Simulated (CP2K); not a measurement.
Runs of CP2K 2026.2 on HfB. Symmetry: Fm-3m, No. 225, cubic system. Conventional cell: a = 4.620 Å, b = 4.620 Å, c = 4.620 Å, α = 90.00°, β = 90.00°, γ = 90.00°. Around Hf (site symmetry m-3m) lie 6 B at 2.31 Å. B (site symmetry m-3m) is surrounded by 6 Hf at 2.31 Å. 

```csv
task,level,potentials or basis,cell,smearing,EPS_DEFAULT,NGRIDS,CUTOFF of the grids,points a segment of the path (NPOINTS),bands added on the path,gap on the mesh (eV),pressure (GPa)
single point,PBEsol,"POTENTIAL_UZH Hf GTH-PBE-q12, B GTH-PBE-q3; TZVP-MOLOPT-PBE-GTH basis",as given,fermi-dirac 0.05 eV,1.0E-10,4,450 Ry,-,-,none,24.9
band structure,PBEsol,"POTENTIAL_UZH Hf GTH-PBE-q12, B GTH-PBE-q3; TZVP-MOLOPT-PBE-GTH basis",as given,fermi-dirac 0.05 eV,1.0E-9,4,450 Ry,6,6,none,24.9
band structure,PBE,"POTENTIAL_UZH Hf GTH-PBE-q12, B GTH-PBE-q3; TZVP-MOLOPT-PBE-GTH basis",as given,fermi-dirac 0.05 eV,1.0E-9,5,450 Ry,6,6,none,29.3
band structure,r2SCAN,"POTENTIAL_UZH Hf GTH-SCAN-q12, B GTH-SCAN-q3; TZVP-MOLOPT-SCAN-GTH basis",as given,fermi-dirac 0.1 eV,1.0E-9,5,675 Ry,6,2,none,25.0
single point,PBEsol,"POTENTIAL_UZH Hf GTH-PBE-q12, B GTH-PBE-q3; TZVP-MOLOPT-PBE-GTH basis",the cell as VASP's run set it,gaussian 0.1 eV,1.0E-10,4,450 Ry,-,-,none,(a)
band structure,r2SCAN,"POTENTIAL_UZH Hf GTH-SCAN-q12, B GTH-SCAN-q3; TZVP-MOLOPT-SCAN-GTH basis",as given,fermi-dirac 0.05 eV,1.0E-9,5,675 Ry,10,6,none,24.9
band structure,PBEsol,"POTENTIAL_UZH Hf GTH-PBE-q12, B GTH-PBE-q3; TZVP-MOLOPT-PBE-GTH basis",as given,fermi-dirac 0.0259 eV,1.0E-9,5,450 Ry,8,4,none,24.7
band structure,PBE,"POTENTIAL_UZH Hf GTH-PBE-q12, B GTH-PBE-q3; TZVP-MOLOPT-PBE-GTH basis",as given,fermi-dirac 0.05 eV,1.0E-10,5,450 Ry,6,4,none,29.3
```

Alike in all rows: no spin polarisation; k mesh 10 × 10 × 10.

**Question.** Estimate the missing entries.

**Answer.** (a) 24.8.

Caveats: the basis of atomic orbitals isn't converged, which shifts pressures, moduli and gaps; so large a pressure means that the cell lies far from this level's equilibrium, or that cutoff or potentials fall short (some runs); the potentials were made for another functional, which shifts forces and pressure (some runs); the pressure on the cell as given is tens of GPa (some runs).

A k mesh can miss the band edges, and the runs leave out spin-orbit coupling on Hf.

A gap of «none» marks a metal or a gap under the smearing width.

Not every run made on this cell is shown here.

Wall times with 2 atoms in the input: PBEsol band structure (2 runs), 78 to 81 s each; PBE band structure (2 runs), 75 to 99 s each; PBEsol single point (2 runs), 90 s to 2.8 min each; r2SCAN band structure (2 runs), 2.3 to 2.7 min each. They ran on one thread of various Arm Neoverse and Intel Xeon processors. Launch command of the longest: `OMP_NUM_THREADS=1 cp2k.psmp -i hfb_scf.inp -o hfb_scf.out`. Each time covers all that its run computed. The hosts were shared with other jobs.
